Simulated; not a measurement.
## Rb3Sn and its elements: a formation energy from the elements

Program: the Python package of the program (0.2.0).

The script, `rb3sn.py`:
```python
'''Heat of formation of Rb3Sn at zero temperature, after relaxing cells and atoms.'''

from collections import Counter
import warnings

import dft as az
import numpy as np

PHASES = {
    'Rb3Sn': (
        [(0.0, 4.658584, 4.658584), (4.658584, 0.0, 4.658584), (4.658584, 4.658584, 0.0)],
        [
            ('Rb', (0.25, 0.25, 0.25)),
            ('Rb', (0.75, 0.75, 0.75)),
            ('Rb', (0.5, 0.5, 0.5)),
            ('Sn', (0.0, 0.0, 0.0)),
        ],
    ),
    'Rb': (
        [(-2.8025, 2.8025, 2.8025), (2.8025, -2.8025, 2.8025), (2.8025, 2.8025, -2.8025)],
        [
            ('Rb', (0.0, 0.0, 0.0)),
        ],
    ),
    'Sn': (
        [(0.0, 3.233343, 3.233343), (3.233343, 0.0, 3.233343), (3.233343, 3.233343, 0.0)],
        [
            ('Sn', (0.0, 0.0, 0.0)),
            ('Sn', (0.25, 0.25, 0.25)),
        ],
    ),
}


def build(vectors, sites):
    crystal = az.Crystal(lattice=az.Lattice.of(vectors))
    for symbol, position in sites:
        crystal = crystal.atom(symbol, position)
    return crystal


def run_phase(name, crystal):
    calc = (
        crystal.calculation()
        .functional('pbe')
        .basis(520)
        .kpoints(spacing=0.15)
        .occupations('gaussian', width=0.1)
        .stress()
    )
    calc = calc.relax(force_tolerance=0.02, max_steps=40, cell=True)
    return calc.run()


def counts(outcome):
    return Counter(site.symbol for site in outcome.lattice.sites)

def formation_energy(outcome, mu):
    n = counts(outcome)
    return (outcome.report['energy_sigma0_ev'] - sum(k * mu[element] for element, k in n.items())) / sum(n.values())


def volume_per_atom(outcome):
    return abs(np.linalg.det(outcome.lattice.cell_ang)) / len(outcome.lattice.sites)

warnings.simplefilter('ignore', az.DeckWarning)

phases = {name: build(*cell) for name, cell in PHASES.items()}

done = {name: run_phase(name, crystal) for name, crystal in phases.items()}

# chemical potentials of the elements at zero temperature
references = {'Rb': 'Rb', 'Sn': 'Sn'}
mu = {element: done[name].report['energy_sigma0_ev'] / len(done[name].lattice.sites) for element, name in references.items()}

target = done['Rb3Sn']
heat = formation_energy(target, mu)
n = counts(target)
print('cell content:', dict(n), ' volume', round(volume_per_atom(target), 3), 'A^3/atom')
print('formation energy', round(heat, 4), 'eV/atom,', round(heat * sum(n.values()), 4), 'eV per cell')
print('bound against the elements' if heat < 0 else 'unbound against the elements')
```

`python rb3sn.py` gives:
```text
cell content: {<Element.RB: 'Rb'>: 3, <Element.SN: 'Sn'>: 1}  volume 50.551 A^3/atom
formation energy 0.021 eV/atom, 0.0842 eV per cell
unbound against the elements
```

Notes:
- The meshes are coarse for the metals among these phases, whose energies can be off by up to 40 meV an atom.
- The cells come from databases of deposited and of computed structures, and not all need be stable phases.
- The compound is the structure given, not necessarily its lowest; energies are at zero temperature, with no correction for gases. A semilocal functional's error on such energies is often 0.05 to 0.1 eV an atom, and 0.1 to 0.3 eV against gases such as O2 or F2.

Cost: 4 timed runs behind this took 9.5 to 58 s of wall time each, on one thread of Arm Neoverse V2. The hosts were shared with other jobs. The program was a development build.
